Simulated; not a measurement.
# Ba2Pb3: from a guess to a relaxed structure

Aim: relax a trial structure of Ba2Pb3 and see where it ends.

Method: DFT PBE, scalar-relativistic, plane waves, PAW.

### 1 Starting point

It takes space group P-3m1 (No. 164, trigonal). The conventional cell has a = 5.288 Å, b = 5.288 Å, c = 6.577 Å, α = 90.00°, β = 90.00°, γ = 120.00°. Around Ba (site symmetry 3m) lie 5 Pb at 3.17 to 3.39 Å. Pb (site symmetry 3m) is surrounded by 5 Ba at 3.17 to 3.39 Å and 3 Pb at 3.31 Å. Pb (site symmetry -3m) is surrounded by 6 Pb at 3.31 Å and 6 Ba at 3.71 Å.

As a file:

```cif
data_structure
_symmetry_space_group_name_H-M 'P 1'
_symmetry_Int_Tables_number 1
_cell_length_a 5.2878
_cell_length_b 5.2878
_cell_length_c 6.5765
_cell_angle_alpha 90.000
_cell_angle_beta 90.000
_cell_angle_gamma 120.000
_cell_volume 159.25
loop_
_atom_site_label
_atom_site_type_symbol
_atom_site_fract_x
_atom_site_fract_y
_atom_site_fract_z
_atom_site_occupancy
Ba1 Ba 0.66667 0.33333 0.32167 1
Ba2 Ba 0.33333 0.66667 0.67833 1
Pb1 Pb 0.66667 0.33333 0.80654 1
Pb2 Pb 0.33333 0.66667 0.19346 1
Pb3 Pb 0.00000 0.00000 0.00000 1
```

The cell is invented: species swapped into a database cell of In2Au3 (P-3m1, No. 164), with Ba on the In sites and Pb on the Au sites. The dimensions are guesses.

### 2 A first look at the guess

File input.yaml:

```yaml
crystal:
  lattice:
    - [5.28782829, 0.0, 0.0]
    - [-2.64391415, 4.57939363, 0.0]
    - [0.0, 0.0, 6.57652797]
  atoms:
    - { symbol: Ba, position: [0.66666667, 0.33333333, 0.3216702] }
    - { symbol: Ba, position: [0.33333333, 0.66666667, 0.6783298] }
    - { symbol: Pb, position: [0.66666667, 0.33333333, 0.80654472] }
    - { symbol: Pb, position: [0.33333333, 0.66666667, 0.19345528] }
    - { symbol: Pb, position: [0.0, 0.0, 0.0] }
basis:
  ecutwfc: 420
kpoints:
  mp_grid: { grid: [6, 6, 4] }
hamiltonian:
  xc: pbe
scf:
  occupations: { method: gaussian, width: 0.1 }
  lower_state_search: "off"
output:
  forces: true
  stress: true
  eigenvalues: true
```

Command:

```bash
$ dft run input.yaml --threads 1 --pin off --max-ram 2560MiB --backend cpu --events-out ev --progress --plain --runs-dir out
```

Log, shortened:

```text
[...]
SCF converged after 7 iterations
Free energy (F): -47617.857375 eV
[...]
E sigma→0 (E₀):  -47617.843668 eV
Entropy (-TS):   -0.027413 eV (-5.483 meV/atom)
Fermi energy:    11.395375 eV
[...]
--- Forces (eV/Å), atoms counted from 1 ---
  atom   1  Ba     0.00000000     0.00000000    -0.70888778
  atom   2  Ba    -0.00000000    -0.00000000     0.70888778
  atom   3  Pb     0.00000000     0.00000000     1.20997194
  atom   4  Pb    -0.00000000    -0.00000000    -1.20997194
  atom   5  Pb     0.00000000    -0.00000000     0.00000000
[...]
--- Stress (GPa, compression-positive) ---
       11.819376      -0.000000       0.000000
       -0.000000      11.819376      -0.000000
       -0.000000      -0.000000      14.301604
  P = ⅓ Tr σ = 12.6468 GPa (126.468 kbar)
--- Band table (eV; the first three rows and the last of 24) ---
[...]
```

Run time: 22 s. Hardware: 1 thread of Arm Neoverse N1, shared host; peak memory 0.44 GiB.

Read-out: pressure 12.6 GPa, largest force 1.21 eV/Å, gap on this mesh none (metal). A cheap, loose relaxation comes first.

[end of part 1 of 3]
